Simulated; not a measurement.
# BN: random displacements

The task, for BN: see what random moves of the atoms cost.

Computed with an electronic-structure code (DFT PBE+D3(BJ), scalar-relativistic, plane waves, PAW, unless a step's input says otherwise).

4 further runs of the same task are left out: 2 that didn't finish, 2 set aside as unsound or not needed.

**Experimental background.**

Q: Is the gap direct or indirect, and at what energy does it appear?

A: In bulk crystals it is indirect. Photoluminescence at 8 K from crystals grown at high pressure and temperature shows phonon-assisted lines at 5.76, 5.79, 5.86 and 5.89 eV, which the authors take as proof of an indirect gap [3]. Reflectance of a bulk crystal at 10 K has a maximum at 6.1 eV, assigned to direct excitons [6]. A film laid down on sapphire by pulsed laser deposition absorbs most strongly near 214 nm at room temperature, and a Tauc plot was read as a direct gap of about 5.95 eV [8]. That reading is doubtful as a band gap, since the Tauc construction assumes band-to-band absorption without excitonic effects and the edge here is strongly excitonic. An exciton lies below the quasiparticle gap of its own kind, direct or indirect, by its binding energy, some tenths of an eV, and the phonon-assisted lines lie lower still by the energy of the emitted phonon.

Q: How wide are the valence bands?

A: Angle-resolved photoemission at 25 K, on a bulk-like flake exfoliated onto Nb-doped TiO₂, gives 6.8 eV for the π band and 19.4 eV for the π and σ bands together [5].

Q: What are the zone-centre phonon frequencies?

A: The high-frequency in-plane E₂g Raman mode lies at 1366.6 ± 0.2 cm⁻¹ as a mean over six bulk crystals [1], and at 1365.46 ± 0.04 cm⁻¹ in a floating-zone crystal of natural isotopic composition at 295 K [2]. The difference of 1.1 cm⁻¹ exceeds both stated errors and may come from spectrometer calibration. The interlayer shear mode of the same floating-zone crystal is at 51.78 ± 0.09 cm⁻¹ [2]. The infrared-active in-plane E₁u TO mode, fitted to room-temperature reflectance of three epitaxial films on sapphire between 8 and 60 nm thick, falls between 1367.15 and 1368.66 cm⁻¹ [7]; strain may contribute to this spread.

Q: How strongly do the layers bind?

A: Force microscopy on small mesas in ambient air at room temperature gives a cohesion energy of 0.326 ± 0.026 J/m² when the layers are pulled apart and 0.372 ± 0.015 J/m² when they are sheared [4]. The authors suggest that a little friction raises the shear result [4]. The first value is therefore the better one to set beside a calculated interlayer binding energy.

Q: What does pressure do?

A: Earlier work quoted in [3] found that the absorption edge moves down by 36 ± 1 meV/GPa up to 2.3 GPa. Other earlier measurements, also quoted there, show the high- and low-frequency E₂g modes rising by about 4 and 5 cm⁻¹/GPa between 0 and 11 GPa, and place the change to wurtzite BN near 13 GPa [3]. That pressure probably marks a kinetic onset on compression, so it is not a test of the enthalpy crossing between the two phases.

Sources

[1] "Raman Signature and Phonon Dispersion of Atomically Thin Boron Nitride" (2020, arXiv:2008.01656)
[2] "Growth of hexagonal BN crystals by traveling-solvent floating zone" (2024, arXiv:2412.17195)
[3] "Spontaneous emission of color centers at 4eV in hexagonal boron nitride under hydrostatic pressure" (2019, arXiv:1905.07985)
[4] "Direct measurements of interfacial adhesion in 2D materials and van der Waals heterostructures in ambient air" (2020, doi:10.1038/s41467-020-19411-7)
[5] "Electronic Structure of Exfoliated and Epitaxial Hexagonal Boron Nitride" (2018, arXiv:1807.11252)
[6] "Direct band-gap crossover in epitaxial monolayer boron nitride" (2019, doi:10.1038/s41467-019-10610-5)
[7] "Temperature induced giant shift of phonon energy in epitaxial boron nitride layers" (2022, arXiv:2204.12905)
[8] "Unidirectional domain growth of hexagonal boron nitride thin films" (2022, arXiv:2208.09469)

This is context; the session makes no direct comparison.

## 1. The starting structure

It takes space group P6_3/mmc (No. 194, hexagonal). Conventional cell: a = 2.506 Å, b = 2.506 Å, c = 6.617 Å, α = 90.00°, β = 90.00°, γ = 120.00°. B (site symmetry -6m2) is surrounded by 3 N at 1.45 Å. N (site symmetry -6m2) is surrounded by 3 B at 1.45 Å.

As a file:

```cif
data_structure
_symmetry_space_group_name_H-M 'P 1'
_symmetry_Int_Tables_number 1
_cell_length_a 2.5064
_cell_length_b 2.5064
_cell_length_c 6.6168
_cell_angle_alpha 90.000
_cell_angle_beta 90.000
_cell_angle_gamma 120.000
_cell_volume 36.00
loop_
_atom_site_label
_atom_site_type_symbol
_atom_site_fract_x
_atom_site_fract_y
_atom_site_fract_z
_atom_site_occupancy
B1 B 0.33333 0.66667 0.25000 1
B2 B 0.66667 0.33333 0.75000 1
N1 N 0.33333 0.66667 0.75000 1
N2 N 0.66667 0.33333 0.25000 1
```

This cell was relaxed beforehand with the same method: volume 9.00 Å³/atom, gap on the mesh 4.27 eV.

## 2. The reference cell

The reference gives a free energy of -1085.3722 eV, pressure -0.01 GPa, largest force 0.000 eV/Å and gap on the mesh 4.27 eV. It was computed beforehand with the settings of the runs below.

## 3. The scan: random displacements

All atoms are moved at random with no net shift, in some cells together with a random strain.

## 4. rms move = 0.048 Å

input.yaml

```yaml
crystal:
  lattice:
    - [2.5156293107, -0.0126122055, 0.0317940753]
    - [-1.2687371457, 2.1743297548, 0.0049756382]
    - [0.0839344592, 0.0636270219, 6.6169843645]
  atoms:
    - { symbol: B, position: [0.347142845, 0.6826174607, 0.2551509292] }
    - { symbol: B, position: [0.678284047, 0.3524187404, 0.7466579768] }
    - { symbol: "N", position: [0.3321178874, 0.6530178765, 0.7490331217] }
    - { symbol: "N", position: [0.6424552206, 0.3119459223, 0.2491579724] }
basis:
  ecutwfc: 420
kpoints:
  mp_grid: { grid: [12, 12, 4] }
hamiltonian:
  xc: pbe
  dispersion: d3bj
scf:
  occupations: { method: gaussian, width: 0.05 }
output:
  forces: true
  stress: true
  eigenvalues: true
```

Command:

```sh
$ dft run input.yaml --threads 2 --pin off --max-ram 5120MiB --backend cpu --events-out ev --progress --plain --runs-dir out
```

What it wrote, cut to the lines that bear on the results:

```text
Warning: RAYON_NUM_THREADS=2 ignored (pool sized by the plan → 2); use --threads N
[...]
Pseudopotentials: kind: paw
Pseudopotential: B, paw, valence charge 3, recommended cutoff 420 eV (normal), B.paw
Pseudopotential: N, paw, valence charge 5, recommended cutoff 420 eV (normal), N.paw
Functional definition: PBE
[...]
Crystal: 4 atoms, lattice volume = 36.079 Å³
Basis set: ecut = 420 eV, 703 PW (Γ), exchange–correlation on 36×36×90 points (8 copies of the dense FFT grid, shifted against one another)
Bands: 12, of which v1, the nominal top of the filled ones, is band 8 counted from 1 (7 counted from 0)
Symmetry: 1 space group operations
Space group: P1 (ITA 1), of the structure as read, at distance tolerance 3.3e-5 Å
k-points: 292 of 576 (time reversal used)
[...]
SCF iter   1: F=—  HF=-1085.074162 eV  |F-HF|=—  |Δ(HF+E_count)|=         —  Δρ=1.67e-3  dr2=2.60e-4  ethr=1.77e-3  ⟨swp⟩=6.7  Hψ=21844  notcnv=0
[...]
SCF iter   6: F=-1085.075847 eV  HF=-1085.075847 eV  |F-HF|=8.72e-9  |Δ(HF+E_count)|=   1.22e-8  Δρ=3.98e-6  dr2=4.75e-9  ethr=3.97e-10  ⟨swp⟩=2.8  Hψ=13182  notcnv=0
[...]
SCF converged after 6 iterations
Free energy (F): -1085.075847 eV
[...]
E sigma→0 (E₀):  -1085.075847 eV
Fermi energy:    6.802574 eV
[...]
--- Forces (eV/Å), atoms counted from 1 ---
  atom   1  B     -1.40892000    -3.71342438    -0.56652976
  atom   2  B      0.29878408    -2.53303550     0.22282796
  atom   3  N     -0.29956533     2.52956251    -0.21003292
  atom   4  N      1.40970697     3.71691987     0.55373414
[...]
--- Stress (GPa, compression-positive) ---
       -1.030385       0.844675      -0.372991
        0.844734       5.667772      -0.491789
       -0.372987      -0.491789      -0.127816
  P = ⅓ Tr σ = 1.5032 GPa (15.032 kbar)
--- Band table (eV; the first three rows and the last of 292) ---
  k-point 0: bands = ["-13.0218", "-12.7176", "-1.4691", "0.6993", "2.3639", "2.5808", "4.2632", "4.5270", "10.0061", "14.9314", "15.0861", "15.2719"]
[...]
```

Wall time 14 s (2 threads of Intel Xeon at 2.50GHz (Skylake/Cascade Lake), shared host); peak memory 0.45 GiB.

## 5. At rms move = 0.145 Å

input.yaml

```yaml
crystal:
  lattice:
    - [2.3586785431, 0.002267682, -0.0380201467]
    - [-1.1773754014, 1.9809178313, -0.054417323]
    - [-0.1003709159, -0.2238317012, 6.6971419817]
  atoms:
    - { symbol: B, position: [0.350171382, 0.6747557649, 0.2227300657] }
    - { symbol: B, position: [0.7301373414, 0.3705252246, 0.763014782] }
    - { symbol: "N", position: [0.3054665197, 0.6606804828, 0.7605533616] }
    - { symbol: "N", position: [0.6142247569, 0.2940385277, 0.2537017907] }
basis:
  ecutwfc: 420
kpoints:
  mp_grid: { grid: [12, 12, 4] }
hamiltonian:
  xc: pbe
  dispersion: d3bj
scf:
  occupations: { method: gaussian, width: 0.05 }
output:
  forces: true
  stress: true
  eigenvalues: true
```

Command:

```sh
$ dft run input.yaml --threads 2 --pin off --max-ram 5120MiB --backend cpu --events-out ev --progress --plain --runs-dir out
```

What it wrote, cut to the lines that bear on the results:

```text
[...]
SCF converged after 6 iterations
Free energy (F): -1081.297643 eV
[...]
E sigma→0 (E₀):  -1081.297643 eV
Fermi energy:    8.634255 eV
[...]
--- Forces (eV/Å), atoms counted from 1 ---
  atom   1  B     -4.48005500    -8.50562576     1.83616725
  atom   2  B    -15.32142043    -8.01503024     0.27123502
  atom   3  N     15.32296071     7.99286602    -0.35566209
  atom   4  N      4.47843136     8.52769013    -1.75152159
[...]
--- Stress (GPa, compression-positive) ---
      124.805312      16.456329       0.883499
       16.456597     152.816960       2.789727
        0.883397       2.789728      -2.648115
  P = ⅓ Tr σ = 91.6581 GPa (916.581 kbar)
--- Band table (eV; the first three rows and the last of 292) ---
  k-point 0: bands = ["-13.1027", "-12.7312", "-1.4356", "0.6068", "2.5987", "3.5380", "7.3952", "7.5314", "10.7031", "16.4571", "16.8019", "17.0268"]
[...]
```

Run time: 14 s. Hardware: 2 threads of Intel Xeon at 2.50GHz (Skylake/Cascade Lake), shared host; peak memory 0.43 GiB.

## 6. Point rms move = 0.049 Å

input.yaml

```yaml
crystal:
  lattice:
    - [2.3585530932, 0.0237742699, -0.150116217]
    - [-1.1586874249, 2.0663399292, -0.0488690033]
    - [-0.3962978442, -0.3777720257, 6.1498506859]
  atoms:
    - { symbol: B, position: [0.3323439307, 0.6561916907, 0.2514268853] }
    - { symbol: B, position: [0.6469961085, 0.3211689361, 0.7412570477] }
    - { symbol: "N", position: [0.3361399224, 0.679761284, 0.7546222517] }
    - { symbol: "N", position: [0.6845200385, 0.3428780891, 0.2526938153] }
basis:
  ecutwfc: 420
kpoints:
  mp_grid: { grid: [12, 12, 4] }
hamiltonian:
  xc: pbe
  dispersion: d3bj
scf:
  occupations: { method: gaussian, width: 0.05 }
output:
  forces: true
  stress: true
  eigenvalues: true
```

Command:

```sh
$ dft run input.yaml --threads 2 --pin off --max-ram 5120MiB --backend cpu --events-out ev --progress --plain --runs-dir out
```

What it wrote, cut to the lines that bear on the results:

```text
[...]
SCF converged after 6 iterations
Free energy (F): -1084.455494 eV
[...]
E sigma→0 (E₀):  -1084.455494 eV
Fermi energy:    8.914237 eV
[...]
--- Forces (eV/Å), atoms counted from 1 ---
  atom   1  B      0.71925515     2.69975168    -0.23979484
  atom   2  B      1.27707023     2.24579473     0.73089694
  atom   3  N     -1.21971178    -2.23362802    -0.67304520
  atom   4  N     -0.77661531    -2.71192038     0.18193743
[...]
--- Stress (GPa, compression-positive) ---
       84.739305     -11.343233      -4.057206
      -11.343204      67.470102      -3.253741
       -4.057168      -3.253655       5.530286
  P = ⅓ Tr σ = 52.5799 GPa (525.799 kbar)
--- Band table (eV; the first three rows and the last of 292) ---
  k-point 0: bands = ["-12.1160", "-11.5777", "-0.7294", "2.3404", "4.9950", "5.0541", "6.1868", "6.2926", "12.4947", "18.5980", "18.6581", "18.8436"]
[...]
```

Run time: 12 s. Hardware: 2 threads of Intel Xeon at 2.50GHz (Skylake/Cascade Lake), shared host; peak memory 0.42 GiB.

## 7. At rms move = 0.247 Å

input.yaml

```yaml
crystal:
  lattice:
    - [2.5387282714, -0.0171493692, 0.0083270315]
    - [-1.2842159251, 2.1885376928, -0.0058773383]
    - [0.0219828658, -0.0052243145, 6.5562892652]
  atoms:
    - { symbol: B, position: [0.3322830217, 0.7355771657, 0.2497121959] }
    - { symbol: B, position: [0.5840312292, 0.2336980741, 0.7445609392] }
    - { symbol: "N", position: [0.4049833472, 0.6736420016, 0.714783958] }
    - { symbol: "N", position: [0.6787024019, 0.3570827586, 0.2909429069] }
basis:
  ecutwfc: 420
kpoints:
  mp_grid: { grid: [12, 12, 4] }
hamiltonian:
  xc: pbe
  dispersion: d3bj
scf:
  occupations: { method: gaussian, width: 0.05 }
output:
  forces: true
  stress: true
  eigenvalues: true
```

Command:

```sh
$ dft run input.yaml --threads 2 --pin off --max-ram 5120MiB --backend cpu --events-out ev --progress --plain --runs-dir out
```

What it wrote, cut to the lines that bear on the results:

```text
Warning: RAYON_NUM_THREADS=2 ignored (pool sized by the plan → 2); use --threads N
[...]
Pseudopotentials: kind: paw
Pseudopotential: B, paw, valence charge 3, recommended cutoff 420 eV (normal), B.paw
Pseudopotential: N, paw, valence charge 5, recommended cutoff 420 eV (normal), N.paw
Functional definition: PBE
[...]
Crystal: 4 atoms, lattice volume = 36.283 Å³
Basis set: ecut = 420 eV, 719 PW (Γ), exchange–correlation on 36×36×90 points (8 copies of the dense FFT grid, shifted against one another)
Bands: 12, of which v1, the nominal top of the filled ones, is band 8 counted from 1 (7 counted from 0)
Symmetry: 1 space group operations
Space group: P1 (ITA 1), of the structure as read, at distance tolerance 3.3e-5 Å
k-points: 292 of 576 (time reversal used)
[...]
SCF iter   1: F=—  HF=-1082.707124 eV  |F-HF|=—  |Δ(HF+E_count)|=         —  Δρ=6.16e-3  dr2=1.26e-2  ethr=1.77e-3  ⟨swp⟩=6.7  Hψ=21640  notcnv=0
[...]
SCF iter   7: F=-1082.706491 eV  HF=-1082.706491 eV  |F-HF|=4.42e-8  |Δ(HF+E_count)|=   9.65e-7  Δρ=1.10e-5  dr2=2.23e-8  ethr=6.25e-10  ⟨swp⟩=5.8  Hψ=16818  notcnv=0
[...]
SCF converged after 7 iterations
Free energy (F): -1082.706491 eV
[...]
E sigma→0 (E₀):  -1082.706491 eV
Fermi energy:    7.305568 eV
[...]
--- Forces (eV/Å), atoms counted from 1 ---
  atom   1  B      2.10874477    -3.42016639     3.35010014
  atom   2  B      2.03954115     8.09577861    -1.45733410
  atom   3  N     -2.04807183    -8.09022706     1.75272906
  atom   4  N     -2.10025656     3.41462739    -3.64546760
[...]
--- Stress (GPa, compression-positive) ---
       -1.668750      -0.144425      -0.820282
       -0.144456      32.596599      11.065459
       -0.820267      11.065441      -3.738852
  P = ⅓ Tr σ = 9.0630 GPa (90.630 kbar)
--- Band table (eV; the first three rows and the last of 292) ---
  k-point 0: bands = ["-12.8534", "-12.4464", "-1.5250", "0.2860", "0.9857", "2.4728", "5.2100", "6.6707", "8.6070", "13.0261", "13.8644", "15.1817"]
[...]
```

It took 17 s on 2 threads of Intel Xeon at 2.50GHz (Skylake/Cascade Lake), shared host; peak memory 0.44 GiB.

## 8. Variant: ecutwfc 250 eV

Changes to input.yaml since step 7:

```diff
@@ -11,3 +11,3 @@
 basis:
-  ecutwfc: 420
+  ecutwfc: "250 eV"
 kpoints:
@@ -21,3 +21,3 @@
   forces: true
+  eigenvalues: true
   stress: true
-  eigenvalues: true
```

Command:

```sh
$ dft run input.yaml --threads 2 --pin off --max-ram 5120MiB --backend cpu --events-out ev --progress --plain --runs-dir out
```

What it wrote:

```text
Warning: basis.ecutwfc = 250 eV is below the records' recommended 420 eV, and the density's cutoff is lower with it unless basis.ecutrho_ratio is high enough to keep the records' density cutoff: compare with a run at a higher cutoff
Warning: RAYON_NUM_THREADS=2 ignored (pool sized by the plan → 2); use --threads N
Engine: dft, x86_64-unknown-linux-gnu
Pseudopotentials: kind: paw
Pseudopotential: B, paw, valence charge 3, recommended cutoff 420 eV (normal), B.paw
Pseudopotential: N, paw, valence charge 5, recommended cutoff 420 eV (normal), N.paw
Functional definition: PBE
  parameter kappa = 0.804
  parameter beta = 0.06672455060314922
  exchange = pbe_x(kappa = kappa, mu = beta*pi^2/3)
  correlation = pbe_c(beta = beta)
Crystal: 4 atoms, lattice volume = 36.283 Å³
Basis set: ecut = 250 eV, 323 PW (Γ), exchange–correlation on 30×30×72 points (8 copies of the dense FFT grid, shifted against one another)
Bands: 12, of which v1, the nominal top of the filled ones, is band 8 counted from 1 (7 counted from 0)
Symmetry: 1 space group operations
Space group: P1 (ITA 1), of the structure as read, at distance tolerance 3.3e-5 Å
k-points: 292 of 576 (time reversal used)
Non-local potential: B, projectors of the file, l = 0: 2, l = 1: 2, l = 2: 1
Non-local potential: N, projectors of the file, l = 0: 2, l = 1: 2, l = 2: 1
PAW form: soft (Blöchl's): semilocal exchange-correlation on the pseudo side does not see the compensation charge
PAW one-centre angular grid: B, 110 points (default); XC on 64 Gauss nodes
PAW one-centre angular grid: N, 110 points (default); XC on 64 Gauss nodes
Initial density: superposition of atomic densities (neutral atoms: chi_scale 0, normalization atom), corrected by the library's trained network
Initial wavefunctions: pseudopotential atomic-orbital guess
Functional: x = pbe(κ = 0.804, μ = 0.2195149727645171), c = pbe(β = 0.06672455060314922)
SCF iter   1: F=—  HF=-1080.231593 eV  |F-HF|=—  |Δ(HF+E_count)|=         —  Δρ=3.04e-2  dr2=1.05e-1  ethr=1.77e-3  ⟨swp⟩=6.2  Hψ=19929  notcnv=0
preconditioner: auto → none  [insulator: Δε(μ)=1.176 eV  Ē_g=14.625 eV  σ=0.050 eV  W_gap=1.00  n_scr=4 (ndim 8)  ℏωp=24.7 eV  f_vac=0.011  D(μ)=0.00/eV (n_scr^D=0)  ε∞_Penn≈3.8]
SCF iter   2: F=—  HF=-1080.227410 eV  |F-HF|=—  |Δ(HF+E_count)|=   4.18e-3  Δρ=1.32e-2  dr2=3.59e-2  ethr=6.59e-4  ⟨swp⟩=2.4  Hψ=8969  notcnv=0
SCF iter   3: F=—  HF=-1080.229083 eV  |F-HF|=—  |Δ(HF+E_count)|=   1.67e-3  Δρ=7.14e-3  dr2=1.09e-2  ethr=2.24e-4  ⟨swp⟩=2.1  Hψ=6260  notcnv=0
SCF iter   4: F=—  HF=-1080.229278 eV  |F-HF|=—  |Δ(HF+E_count)|=   1.95e-4  Δρ=1.92e-3  dr2=7.70e-4  ethr=6.82e-5  ⟨swp⟩=2.2  Hψ=6277  notcnv=0
SCF iter   5: F=—  HF=-1080.229459 eV  |F-HF|=—  |Δ(HF+E_count)|=   1.81e-4  Δρ=4.00e-4  dr2=1.86e-5  ethr=4.81e-6  ⟨swp⟩=2.3  Hψ=5248  notcnv=0
SCF iter   6: F=—  HF=-1080.229490 eV  |F-HF|=—  |Δ(HF+E_count)|=   3.07e-5  Δρ=7.41e-5  dr2=1.20e-6  ethr=1.16e-7  ⟨swp⟩=2.4  Hψ=5917  notcnv=0
SCF iter   7: F=—  HF=-1080.229490 eV  |F-HF|=—  |Δ(HF+E_count)|=   2.50e-7  Δρ=2.63e-5  dr2=1.72e-7  ethr=7.49e-9  ⟨swp⟩=2.1  Hψ=5753  notcnv=0
SCF iter   8: F=-1080.229490 eV  HF=-1080.229490 eV  |F-HF|=5.84e-9  |Δ(HF+E_count)|=   1.44e-8  Δρ=5.83e-6  dr2=5.32e-9  ethr=6.25e-10  ⟨swp⟩=4.2  Hψ=12070  notcnv=0
SCF 1 converged in 8 iterations: F = -1080.229490 eV  dr2 = 5.32e-9
SCF converged after 8 iterations
Free energy (F): -1080.229490 eV
Harris-Foulkes:  -1080.229490 eV  (|F-HF|=5.84e-9)
Internal energy: -1080.229490 eV  (E = F + TS)
E sigma→0 (E₀):  -1080.229490 eV
Fermi energy:    7.364277 eV
--- Per-component energies (eV) ---
  E_band       = -34.791291
  E_kinetic    = 371.590596
  E_local      = -700.565539  (includes V_loc(G=0)·N_el)
  E_nonlocal   = 108.982318
  E_hartree    = 229.513917
  E_xc         = -186.465256
  E_vxc        = -231.421645  (∫ρ·V_xc dr)
  E_paw        = -410.493119  (= ΣΔE_a)
  E_vpaw       = -42.408012  (= ΣTr[D̂ρ^β])
  E_aug_tail   = 0.002721  (compensation charges beyond the density's cutoff)
  E_ewald      = -492.228265
  E_disp       = -0.566863  (pairwise vdW)
  E_smearing   = -0.000000  (= −TS)
  E_closure    = -0.000000  (closes the sum)
  Σ components = -1080.229490   (vs F -1080.229490, Δ=0.00e0)
--- Forces (eV/Å), atoms counted from 1 ---
  atom   1  B      2.37643211    -3.55138937     3.07710841
  atom   2  B      2.50544571     7.95352458    -1.34505618
  atom   3  N     -2.50852786    -7.95086562     1.63333610
  atom   4  N     -2.37335851     3.54873900    -3.36529243
  max |Σ_I F_I| component: 9.59e-5 eV/Å
--- Stress (GPa, compression-positive) ---
        3.311468      -0.599512      -0.608236
       -0.599532      40.135239      10.984720
       -0.608223      10.984684      -2.460678
  P = ⅓ Tr σ = 13.6620 GPa (136.620 kbar)
--- Band table (eV; the first three rows and the last of 292) ---
  k-point 0: bands = ["-12.9896", "-12.5877", "-1.4809", "0.3695", "1.1132", "2.5855", "5.2413", "6.7508", "8.6148", "13.0913", "13.9271", "15.3434"]
  k-point 1: bands = ["-12.9556", "-12.6330", "-1.2379", "0.3331", "0.6021", "2.5031", "5.2508", "6.7162", "9.2232", "12.8751", "13.8915", "14.7437"]
  k-point 2: bands = ["-12.9082", "-12.6875", "-0.6826", "-0.1821", "0.3533", "2.4873", "5.2375", "6.7019", "10.0098", "12.4171", "13.8040", "14.3649"]
  k-point 291: bands = ["-10.3225", "-9.7595", "-4.1528", "-3.5023", "0.6253", "2.9924", "3.4439", "4.0015", "8.5261", "9.7100", "11.6593", "14.2482"]
```

Run time: 12 s. Hardware: 2 threads of Intel Xeon at 2.50GHz (Skylake/Cascade Lake), shared host; peak memory 0.37 GiB.

```tsv
run	ending	energy change	pressure (GPa)	gap (eV)	force (eV/Å)	cycles	time
step 7	converged	0	9.1	1.25	8.53	7	17 s
variant	converged	+619.3 meV/atom	13.7	1.23	8.50	8	12 s
```

Changing the cutoff moves the energy by +619.3 meV/atom, and the pressure goes from 9.1 to 13.7 GPa, the gap on the mesh goes from 1.25 to 1.23 eV and the largest force goes from 8.53 to 8.50 eV/Å. The lower cutoff gives the higher energy: the smaller basis describes the state less well. The log warns that the cutoff is under what these potentials recommend, so the shift is basis error. The variant is not converged in its settings.

(Continued in part 2 of 2.)
